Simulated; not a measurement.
# WC: one atom moved over a plane

Aim: for WC, map the energy of atom 1 (W) over a plane.

Computed with an electronic-structure code (DFT r2SCAN, scalar-relativistic, plane waves, PAW, unless a step's input says otherwise).

## 1. Starting point

It takes space group Fm-3m (No. 225, cubic). Conventional cell: a = 4.385 Å, b = 4.385 Å, c = 4.385 Å, α = 90.00°, β = 90.00°, γ = 90.00°. W (site symmetry m-3m) has 6 C at 2.19 Å in its first shell of neighbours. C (site symmetry m-3m) is surrounded by 6 W at 2.19 Å.

Coordinates:

```
CELL_PARAMETERS angstrom
0.00000 2.19268 2.19268
2.19268 0.00000 2.19268
2.19268 2.19268 0.00000
ATOMIC_POSITIONS crystal
W 0.00000 0.00000 0.00000
C 0.50000 0.50000 0.50000
```

It goes back to an entry of the Materials Project, which need not be the stable form.

The cell is taken as given, not relaxed at this level.

## 2. The reference cell

Reference values: F = -10648.3393 eV; pressure -5.25 GPa; largest force 0.000 eV/Å; gap on the mesh none (metal). It was computed beforehand with the settings of the runs below.

## 3. Next: one atom moved over a plane

Atom 1 (W) is moved by p along (1.000, 0.000, 0.000) and q along (0.000, 0.000, 1.000) (Å), all else fixed; its images in the other cells move with it. Points alike by symmetry are run once.

## 4. Point p = -0.450, q = -0.450

File input.yaml:

```yaml
crystal:
  lattice:
    - [0.0, 2.192684, 2.192684]
    - [2.192684, 0.0, 2.192684]
    - [2.192684, 2.192684, 0.0]
  atoms:
    - { symbol: W, position: [0.0, -0.2052279307, 0.0] }
    - { symbol: C, position: [0.5, 0.5, 0.5] }
basis:
  ecutwfc: 500
kpoints:
  mp_grid: { grid: [18, 18, 18] }
hamiltonian:
  xc: r2scan
scf:
  occupations: { method: gaussian, width: 0.15 }
output:
  forces: true
  stress: true
  eigenvalues: true
```

Run with:

```
dft run input.yaml --threads 1 --pin off --max-ram 2560MiB --backend cpu --events-out ev --progress --plain --runs-dir out
```

The log of the run:

```text
Warning: RAYON_NUM_THREADS=1 ignored (pool sized by the plan → 1); use --threads N
Engine: dft, x86_64-unknown-linux-gnu
Pseudopotentials: kind: paw
Pseudopotential: W, paw, valence charge 14, recommended cutoff 500 eV (meta_gga), W.paw
Pseudopotential: C, paw, valence charge 4, recommended cutoff 500 eV (meta_gga), C.paw
Functional definition: r2SCAN
  parameter k0 = 0.174
  parameter k1 = 0.065
  parameter a1 = 4.9479
  exchange = r2scan_x(k0 = k0, k1 = k1, a1 = a1)
  correlation = r2scan_c
Crystal: 2 atoms, lattice volume = 21.084 Å³
Basis set: ecut = 500 eV, 531 PW (Γ), exchange–correlation on 96×96×96 points (64 copies of the dense FFT grid, shifted against one another)
Bands: 13, of which v1, the nominal top of the filled ones, is band 9 counted from 1 (8 counted from 0)
Symmetry: 4 space group operations
Space group: Imm2 (ITA 44), of the structure as read, at distance tolerance 2.8e-5 Å
k-points: 865 of 5832 (time reversal used)
Non-local potential: W, projectors of the file, l = 0: 3, l = 1: 2, l = 2: 2, l = 3: 1
Non-local potential: C, projectors of the file, l = 0: 2, l = 1: 2, l = 2: 1
PAW form: soft (Blöchl's): semilocal exchange-correlation on the pseudo side does not see the compensation charge
PAW frozen core: W, regenerated for the run's functional (the file was generated under x = pbe(κ = 0.804, μ = 0.2195149727645171), c = pbe(β = 0.06672455060314922))
PAW frozen core: C, regenerated for the run's functional (the file was generated under x = pbe(κ = 0.804, μ = 0.2195149727645171), c = pbe(β = 0.06672455060314922))
PAW one-centre angular grid: W, 590 points (default); XC on 160 Gauss nodes
PAW one-centre angular grid: C, 302 points (default); XC on 239 of its mesh's 2573 points in the sphere
Initial density: superposition of atomic densities (neutral atoms: chi_scale 0, normalization atom), corrected by the library's trained network
Initial wavefunctions: pseudopotential atomic-orbital guess
Functional: x = r2scan, c = r2scan; τ floored in thin density (d = 2e-4 eV/Å³)
SCF iter   1: F=—  HF=-10646.415770 eV  |F-HF|=—  |Δ(HF+E_count)|=         —  Δρ=1.68e-2  dr2=4.57e-2  dr2_τ=2.99e-1  ethr=1.77e-3  ⟨swp⟩=5.1  Hψ=61794  notcnv=0
preconditioner: auto → none  [metal: Δε(μ)=0.005 eV  Ē_g=10.707 eV  σ=0.150 eV  W_gap=0.02  n_scr=8 (ndim 8)  ℏωp=25.6 eV  f_vac=0.000  D(μ)=0.76/eV (n_scr^D=8)  sad-step TF]
SCF iter   2: F=—  HF=-10646.463461 eV  |F-HF|=—  |Δ(HF+E_count)|=   4.77e-2  Δρ=8.07e-3  dr2=7.91e-3  dr2_τ=1.34e-3  ethr=2.54e-4  ⟨swp⟩=2.0  Hψ=21965  notcnv=0  defer=1
SCF iter   3: F=—  HF=-10646.464642 eV  |F-HF|=—  |Δ(HF+E_count)|=   1.18e-3  Δρ=3.37e-3  dr2=2.05e-3  dr2_τ=3.11e-4  ethr=4.39e-5  ⟨swp⟩=2.0  Hψ=15465  notcnv=0  defer=1
SCF iter   4: F=—  HF=-10646.464407 eV  |F-HF|=—  |Δ(HF+E_count)|=   2.34e-4  Δρ=5.85e-4  dr2=4.21e-5  dr2_τ=3.68e-6  ethr=1.14e-5  ⟨swp⟩=2.1  Hψ=14479  notcnv=0  defer=1
SCF iter   5: F=—  HF=-10646.464445 eV  |F-HF|=—  |Δ(HF+E_count)|=   3.79e-5  Δρ=1.59e-4  dr2=4.53e-6  dr2_τ=6.05e-7  ethr=2.34e-7  ⟨swp⟩=2.1  Hψ=16367  notcnv=0  defer=1
SCF iter   6: F=—  HF=-10646.464447 eV  |F-HF|=—  |Δ(HF+E_count)|=   1.92e-6  Δρ=3.48e-5  dr2=2.17e-7  dr2_τ=7.40e-9  ethr=2.52e-8  ⟨swp⟩=2.0  Hψ=15754  notcnv=0  defer=1
SCF iter   7: F=-10646.464447 eV  HF=-10646.464447 eV  |F-HF|=1.66e-9  |Δ(HF+E_count)|=   1.01e-7  Δρ=1.05e-5  dr2=1.90e-8  dr2_τ=1.07e-9  ethr=5.56e-10  ⟨swp⟩=6.4  Hψ=54055  notcnv=0
SCF 1 converged in 7 iterations: F = -10646.464447 eV  dr2 = 1.90e-8
SCF converged after 7 iterations
Free energy (F): -10646.464447 eV
Harris-Foulkes:  -10646.464447 eV  (|F-HF|=1.66e-9)
Internal energy: -10646.455515 eV  (E = F + TS)
E sigma→0 (E₀):  -10646.459981 eV
Entropy (-TS):   -0.008933 eV (-4.466 meV/atom)
Fermi energy:    21.305341 eV
--- Per-component energies (eV) ---
  E_band       = -78.144201
  E_kinetic    = 552.639318
  E_local      = -729.269011  (includes V_loc(G=0)·N_el)
  E_nonlocal   = 31.227402
  E_hartree    = 260.551651
  E_xc         = -299.410176
  E_vxc        = -329.443166  (∫ρ·V_xc dr)
  E_paw        = -8695.417157  (= ΣΔE_a)
  E_vpaw       = -141.490639  (= ΣTr[D̂ρ^β])
  E_aug_tail   = -0.000041  (compensation charges beyond the density's cutoff)
  E_vtau       = 17.087443  (kinetic-family band-sum trace: ∫τ·v_τ [+ j·A + Jᵃ·Aᵃ] dr)
  E_ewald      = -1766.164779
  E_core_change = -0.612723  (= ΣΔE_core)
  E_smearing   = -0.008933  (= −TS)
  E_closure    = 0.000000  (closes the sum)
  Σ components = -10646.464447   (vs F -10646.464447, Δ=0.00e0)
--- Forces (eV/Å), atoms counted from 1 ---
  atom   1  W      5.25625405     0.00000000     5.25625405
  atom   2  C     -5.25635353     0.00000000    -5.25635353
  max |Σ_I F_I| component: 9.95e-5 eV/Å
--- Stress (GPa, compression-positive) ---
       83.823304       0.000000     -46.357002
        0.000000      -3.131044       0.000000
      -46.357002       0.000000      83.823304
  P = ⅓ Tr σ = 54.8385 GPa (548.385 kbar)
--- Band table (eV; the first three rows and the last of 865) ---
  k-point 0: bands = ["-55.1703", "-18.9135", "-18.7652", "-18.5910", "5.1305", "15.0771", "16.1803", "16.3536", "18.8090", "20.7736", "24.2879", "26.1820", "27.5000"]
  k-point 1: bands = ["-55.1689", "-18.9313", "-18.7681", "-18.5989", "5.2283", "15.0727", "16.1415", "16.3527", "18.8045", "20.6621", "24.2570", "26.1429", "27.5689"]
  k-point 2: bands = ["-55.1650", "-18.9842", "-18.7765", "-18.6192", "5.5151", "14.9776", "16.0807", "16.3851", "18.8032", "20.4070", "23.9801", "26.4256", "27.7764"]
  k-point 864: bands = ["-55.1130", "-19.1796", "-19.1474", "-19.0045", "7.3417", "13.2251", "15.6743", "16.9497", "24.0444", "24.1600", "24.2801", "25.6380", "25.7170"]
```

Wall time 85 s (1 thread of Intel Xeon at 2.50GHz (Skylake/Cascade Lake), shared host); peak memory 0.71 GiB.

## 5. p = -0.450, q = 0.000

Edit input.yaml of step 4 so:

```diff
@@ -6,3 +6,3 @@
   atoms:
-    - { symbol: W, position: [0.0, -0.2052279307, 0.0] }
+    - { symbol: W, position: [0.1026139654, -0.1026139654, -0.1026139654] }
     - { symbol: C, position: [0.5, 0.5, 0.5] }
```

Run with:

```
dft run input.yaml --threads 1 --pin off --max-ram 2560MiB --backend cpu --events-out ev --progress --plain --runs-dir out
```

The log of the run:

```text
Warning: RAYON_NUM_THREADS=1 ignored (pool sized by the plan → 1); use --threads N
[... 10 set-up lines as earlier in the session ...]
Crystal: 2 atoms, lattice volume = 21.084 Å³
Basis set: ecut = 500 eV, 531 PW (Γ), exchange–correlation on 96×96×96 points (64 copies of the dense FFT grid, shifted against one another)
Bands: 13, of which v1, the nominal top of the filled ones, is band 9 counted from 1 (8 counted from 0)
Symmetry: 8 space group operations
Space group: I4mm (ITA 107), of the structure as read, at distance tolerance 2.8e-5 Å
k-points: 480 of 5832 (time reversal used)
[... 10 set-up lines as earlier in the session ...]
SCF iter   1: F=—  HF=-10647.149983 eV  |F-HF|=—  |Δ(HF+E_count)|=         —  Δρ=1.22e-2  dr2=2.02e-2  dr2_τ=2.62e-1  ethr=1.77e-3  ⟨swp⟩=5.2  Hψ=33868  notcnv=0
preconditioner: auto → none  [metal: Δε(μ)=0.019 eV  Ē_g=10.571 eV  σ=0.150 eV  W_gap=0.07  n_scr=8 (ndim 8)  ℏωp=25.6 eV  f_vac=0.000  D(μ)=0.85/eV (n_scr^D=8)  sad-step TF]
SCF iter   2: F=—  HF=-10647.204724 eV  |F-HF|=—  |Δ(HF+E_count)|=   5.47e-2  Δρ=6.76e-3  dr2=4.70e-3  dr2_τ=6.79e-4  ethr=1.12e-4  ⟨swp⟩=2.4  Hψ=12540  notcnv=0
SCF iter   3: F=—  HF=-10647.207102 eV  |F-HF|=—  |Δ(HF+E_count)|=   2.38e-3  Δρ=2.79e-3  dr2=1.23e-3  dr2_τ=1.75e-4  ethr=2.61e-5  ⟨swp⟩=2.0  Hψ=8613  notcnv=0
SCF iter   4: F=—  HF=-10647.207195 eV  |F-HF|=—  |Δ(HF+E_count)|=   9.32e-5  Δρ=4.28e-4  dr2=3.33e-5  dr2_τ=3.71e-6  ethr=6.86e-6  ⟨swp⟩=2.1  Hψ=8409  notcnv=0
SCF iter   5: F=—  HF=-10647.207204 eV  |F-HF|=—  |Δ(HF+E_count)|=   8.90e-6  Δρ=1.27e-4  dr2=1.30e-6  dr2_τ=2.43e-7  ethr=1.85e-7  ⟨swp⟩=2.1  Hψ=8378  notcnv=0
SCF iter   6: F=—  HF=-10647.207206 eV  |F-HF|=—  |Δ(HF+E_count)|=   2.16e-6  Δρ=3.88e-5  dr2=3.14e-7  dr2_τ=2.56e-8  ethr=7.20e-9  ⟨swp⟩=2.0  Hψ=10598  notcnv=0
SCF iter   7: F=-10647.207206 eV  HF=-10647.207206 eV  |F-HF|=5.37e-9  |Δ(HF+E_count)|=   3.41e-8  Δρ=1.10e-5  dr2=2.57e-8  dr2_τ=9.81e-10  ethr=5.56e-10  ⟨swp⟩=6.1  Hψ=29212  notcnv=0
SCF 1 converged in 7 iterations: F = -10647.207206 eV  dr2 = 2.57e-8
SCF converged after 7 iterations
Free energy (F): -10647.207206 eV
Harris-Foulkes:  -10647.207206 eV  (|F-HF|=5.37e-9)
Internal energy: -10647.197350 eV  (E = F + TS)
E sigma→0 (E₀):  -10647.202278 eV
Entropy (-TS):   -0.009857 eV (-4.928 meV/atom)
Fermi energy:    21.402399 eV
--- Per-component energies (eV) ---
  E_band       = -78.295600
  E_kinetic    = 548.708875
  E_local      = -703.033920  (includes V_loc(G=0)·N_el)
  E_nonlocal   = 29.699139
  E_hartree    = 249.148383
  E_xc         = -298.543026
  E_vxc        = -328.081662  (∫ρ·V_xc dr)
  E_paw        = -8694.813223  (= ΣΔE_a)
  E_vpaw       = -140.807453  (= ΣTr[D̂ρ^β])
  E_aug_tail   = -0.000043  (compensation charges beyond the density's cutoff)
  E_vtau       = 16.922231  (kinetic-family band-sum trace: ∫τ·v_τ [+ j·A + Jᵃ·Aᵃ] dr)
  E_ewald      = -1777.750812
  E_core_change = -0.612723  (= ΣΔE_core)
  E_smearing   = -0.009857  (= −TS)
  E_closure    = -0.000000  (closes the sum)
  Σ components = -10647.207206   (vs F -10647.207206, Δ=0.00e0)
--- Forces (eV/Å), atoms counted from 1 ---
  atom   1  W      7.88711370     0.00000000     0.00000000
  atom   2  C     -7.88726549    -0.00000000     0.00000000
  max |Σ_I F_I| component: 1.52e-4 eV/Å
--- Stress (GPa, compression-positive) ---
      109.045245       0.000000       0.000000
        0.000000      -5.444633       0.000000
        0.000000       0.000000      -5.444633
  P = ⅓ Tr σ = 32.7187 GPa (327.187 kbar)
--- Band table (eV; the first three rows and the last of 480) ---
  k-point 0: bands = ["-55.3751", "-19.1349", "-18.7591", "-18.7591", "5.2054", "16.4550", "16.4550", "16.6595", "19.0975", "21.0233", "23.8163", "23.8163", "26.3461"]
  k-point 1: bands = ["-55.3739", "-19.1440", "-18.7728", "-18.7615", "5.2940", "16.1409", "16.4458", "16.8519", "19.1060", "20.8318", "23.5467", "24.1814", "26.6642"]
  k-point 2: bands = ["-55.3702", "-19.1724", "-18.8098", "-18.7686", "5.5538", "15.6459", "16.3951", "16.9725", "19.1581", "20.5154", "23.0482", "25.0293", "27.3576"]
  k-point 479: bands = ["-55.3189", "-19.3874", "-19.1892", "-19.1263", "8.4894", "14.3809", "14.7042", "14.7045", "23.6079", "24.1024", "24.1929", "25.8544", "27.3016"]
```

Wall time 46 s (1 thread of Intel Xeon at 2.50GHz (Skylake/Cascade Lake), shared host); peak memory 0.56 GiB.

(Part 1 of 2 ends here.)
